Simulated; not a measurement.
Molecular dynamics of Na$_{3}$Lu$_{4}$O$_{8}$

Input file:

```yaml
crystal:
  lattice:
    - [4.62438, 0.0, 0.0]
    - [0.0, 4.62438, 0.0]
    - [0.0, 0.0, 10.323269]
  atoms:
    - { symbol: Na, position: [0.0, 0.0, 0.5] }
    - { symbol: Lu, position: [0.0, 0.5, 0.25] }
    - { symbol: Lu, position: [0.0, 0.0, 0.0] }
    - { symbol: O, position: [0.0, 0.5, 0.470171] }
    - { symbol: O, position: [0.0, 0.0, 0.779829] }
    - { symbol: O, position: [0.0, 0.0, 0.220171] }
    - { symbol: O, position: [0.0, 0.5, 0.029829] }
    - { symbol: Na, position: [0.0, 0.5, 0.75] }
    - { symbol: Na, position: [0.5, 0.5, 0.0] }
    - { symbol: Lu, position: [0.5, 0.0, 0.75] }
    - { symbol: Lu, position: [0.5, 0.5, 0.5] }
    - { symbol: O, position: [0.5, 0.0, 0.970171] }
    - { symbol: O, position: [0.5, 0.5, 0.279829] }
    - { symbol: O, position: [0.5, 0.5, 0.720171] }
    - { symbol: O, position: [0.5, 0.0, 0.529829] }
basis:
  ecutwfc: 420.0
kpoints:
  mp_grid: { grid: [2, 2, 1] }
hamiltonian:
  xc: pbesol
scf:
  occupations: { method: fermi_dirac, width: 0.05 }
  lower_state_search: "off"
md:
  timestep: 1
  n_steps: 200
  ensemble: nvt_nose_hoover
  temperature: 700.0
  initial_velocities: maxwell_boltzmann
  seed: 521915
  nose_hoover: { tau: 100.0, chain_length: 1 }
```

Launched with:

```bash
$ dft run input.yaml --threads 1 --pin off --max-ram 3072MiB --backend cpu --events-out ev --progress --plain --runs-dir out
```

It starts from an unrelaxed structure (largest force component 1.07 eV/Å).

Output, in part (step lines):

```
md step     0: t =     0.00 fs  T =   700.0 K  F+E_penalty+E_count = -67380.30902882 eV  E_kin = 1.266748 eV  conserved = -67379.04228083 eV  (16 SCF iters)
md step     1: t =     1.00 fs  T =   694.7 K  F+E_penalty+E_count = -67380.29941096 eV  E_kin = 1.257146 eV  conserved = -67379.04226554 eV  (10 SCF iters)
md step     2: t =     2.00 fs  T =   687.5 K  F+E_penalty+E_count = -67380.28637857 eV  E_kin = 1.244131 eV  conserved = -67379.04225001 eV  (10 SCF iters)
md step     3: t =     3.00 fs  T =   678.6 K  F+E_penalty+E_count = -67380.27018539 eV  E_kin = 1.227961 eV  conserved = -67379.04223401 eV  (10 SCF iters)
md step     4: t =     4.00 fs  T =   668.0 K  F+E_penalty+E_count = -67380.25109706 eV  E_kin = 1.208903 eV  conserved = -67379.04221753 eV  (10 SCF iters)
md step     5: t =     5.00 fs  T =   656.1 K  F+E_penalty+E_count = -67380.22938966 eV  E_kin = 1.187237 eV  conserved = -67379.04220042 eV  (4 SCF iters)
md step     6: t =     6.00 fs  T =   642.8 K  F+E_penalty+E_count = -67380.20534866 eV  E_kin = 1.163253 eV  conserved = -67379.04218273 eV  (4 SCF iters)
md step     7: t =     7.00 fs  T =   628.4 K  F+E_penalty+E_count = -67380.17926806 eV  E_kin = 1.137248 eV  conserved = -67379.04216446 eV  (4 SCF iters)
[... lines left out ...]
md step   200: t =   200.00 fs  T =   653.9 K  F+E_penalty+E_count = -67378.97620889 eV  E_kin = 1.183266 eV  conserved = -67379.04135647 eV  (13 SCF iters)
```

The steps, from the saved trajectory:

```json
{"time (fs)": "0.0", "T (K)": "700", "potential energy less start (eV)": "0.000", "conserved less start (meV/atom)": "0.00"}
{"time (fs)": "6.0", "T (K)": "643", "potential energy less start (eV)": "0.104", "conserved less start (meV/atom)": "0.01"}
{"time (fs)": "12.0", "T (K)": "546", "potential energy less start (eV)": "0.280", "conserved less start (meV/atom)": "0.01"}
{"time (fs)": "18.0", "T (K)": "447", "potential energy less start (eV)": "0.462", "conserved less start (meV/atom)": "0.02"}
{"time (fs)": "24.0", "T (K)": "381", "potential energy less start (eV)": "0.584", "conserved less start (meV/atom)": "0.03"}
{"time (fs)": "30.0", "T (K)": "369", "potential energy less start (eV)": "0.610", "conserved less start (meV/atom)": "0.02"}
{"time (fs)": "36.0", "T (K)": "406", "potential energy less start (eV)": "0.552", "conserved less start (meV/atom)": "0.01"}
{"time (fs)": "42.0", "T (K)": "449", "potential energy less start (eV)": "0.485", "conserved less start (meV/atom)": "0.00"}
{"time (fs)": "48.0", "T (K)": "458", "potential energy less start (eV)": "0.484", "conserved less start (meV/atom)": "0.01"}
{"time (fs)": "54.0", "T (K)": "434", "potential energy less start (eV)": "0.542", "conserved less start (meV/atom)": "0.02"}
{"time (fs)": "60.0", "T (K)": "412", "potential energy less start (eV)": "0.600", "conserved less start (meV/atom)": "0.02"}
{"time (fs)": "66.0", "T (K)": "406", "potential energy less start (eV)": "0.629", "conserved less start (meV/atom)": "0.02"}
{"time (fs)": "72.0", "T (K)": "416", "potential energy less start (eV)": "0.632", "conserved less start (meV/atom)": "0.02"}
{"time (fs)": "78.0", "T (K)": "441", "potential energy less start (eV)": "0.611", "conserved less start (meV/atom)": "0.02"}
{"time (fs)": "84.0", "T (K)": "473", "potential energy less start (eV)": "0.581", "conserved less start (meV/atom)": "0.02"}
{"time (fs)": "90.0", "T (K)": "504", "potential energy less start (eV)": "0.557", "conserved less start (meV/atom)": "0.02"}
{"time (fs)": "96.0", "T (K)": "532", "potential energy less start (eV)": "0.542", "conserved less start (meV/atom)": "0.02"}
{"time (fs)": "102.0", "T (K)": "550", "potential energy less start (eV)": "0.548", "conserved less start (meV/atom)": "0.02"}
{"time (fs)": "108.0", "T (K)": "545", "potential energy less start (eV)": "0.599", "conserved less start (meV/atom)": "0.01"}
{"time (fs)": "114.0", "T (K)": "504", "potential energy less start (eV)": "0.714", "conserved less start (meV/atom)": "0.01"}
{"time (fs)": "120.0", "T (K)": "445", "potential energy less start (eV)": "0.860", "conserved less start (meV/atom)": "0.03"}
{"time (fs)": "126.0", "T (K)": "431", "potential energy less start (eV)": "0.922", "conserved less start (meV/atom)": "0.04"}
{"time (fs)": "132.0", "T (K)": "528", "potential energy less start (eV)": "0.789", "conserved less start (meV/atom)": "0.03"}
{"time (fs)": "138.0", "T (K)": "691", "potential energy less start (eV)": "0.552", "conserved less start (meV/atom)": "0.01"}
{"time (fs)": "144.0", "T (K)": "791", "potential energy less start (eV)": "0.443", "conserved less start (meV/atom)": "0.00"}
{"time (fs)": "150.0", "T (K)": "775", "potential energy less start (eV)": "0.545", "conserved less start (meV/atom)": "0.02"}
{"time (fs)": "156.0", "T (K)": "712", "potential energy less start (eV)": "0.728", "conserved less start (meV/atom)": "0.04"}
{"time (fs)": "162.0", "T (K)": "688", "potential energy less start (eV)": "0.834", "conserved less start (meV/atom)": "0.05"}
{"time (fs)": "168.0", "T (K)": "739", "potential energy less start (eV)": "0.808", "conserved less start (meV/atom)": "0.05"}
{"time (fs)": "174.0", "T (K)": "842", "potential energy less start (eV)": "0.693", "conserved less start (meV/atom)": "0.03"}
{"time (fs)": "180.0", "T (K)": "928", "potential energy less start (eV)": "0.615", "conserved less start (meV/atom)": "0.02"}
{"time (fs)": "186.0", "T (K)": "914", "potential energy less start (eV)": "0.719", "conserved less start (meV/atom)": "0.02"}
{"time (fs)": "192.0", "T (K)": "790", "potential energy less start (eV)": "1.011", "conserved less start (meV/atom)": "0.04"}
{"time (fs)": "198.0", "T (K)": "672", "potential energy less start (eV)": "1.283", "conserved less start (meV/atom)": "0.06"}
```

The run went to its last step. The conserved energy stayed within 0.065 meV per atom of its start (net change 0.062 meV per atom), so the integration is sound. A run of 0.2 ps of so small a system gives no equilibrium averages. Limits of this set-up: coarse k mesh, odd electron count without spin.

Mean squared displacements from the first frame to the last, about the centre of mass: Na 0.15 Å², Lu 0.00 Å², O 0.07 Å².

Last frame:

```xyz
15
Lattice="4.6244 0.0000 0.0000 0.0000 4.6244 0.0000 0.0000 0.0000 10.3233" Properties=species:S:1:pos:R:3
Na 0.018 0.036 5.776
Lu -0.041 2.326 2.604
Lu 0.027 0.033 0.010
O -0.119 2.172 4.716
O 0.177 -0.062 8.026
O 0.007 0.240 2.108
O 0.142 2.428 0.355
Na -0.159 2.253 7.798
Na 2.259 2.227 -0.142
Lu 2.376 0.037 7.741
Lu 2.313 2.267 5.104
O 2.364 0.070 9.723
O 2.121 2.300 2.991
O 1.989 2.144 7.331
O 2.295 -0.296 5.577
```

Run time: 14 min on 1 thread of Arm Neoverse V1, on a shared host, peak memory 0.54 GiB.
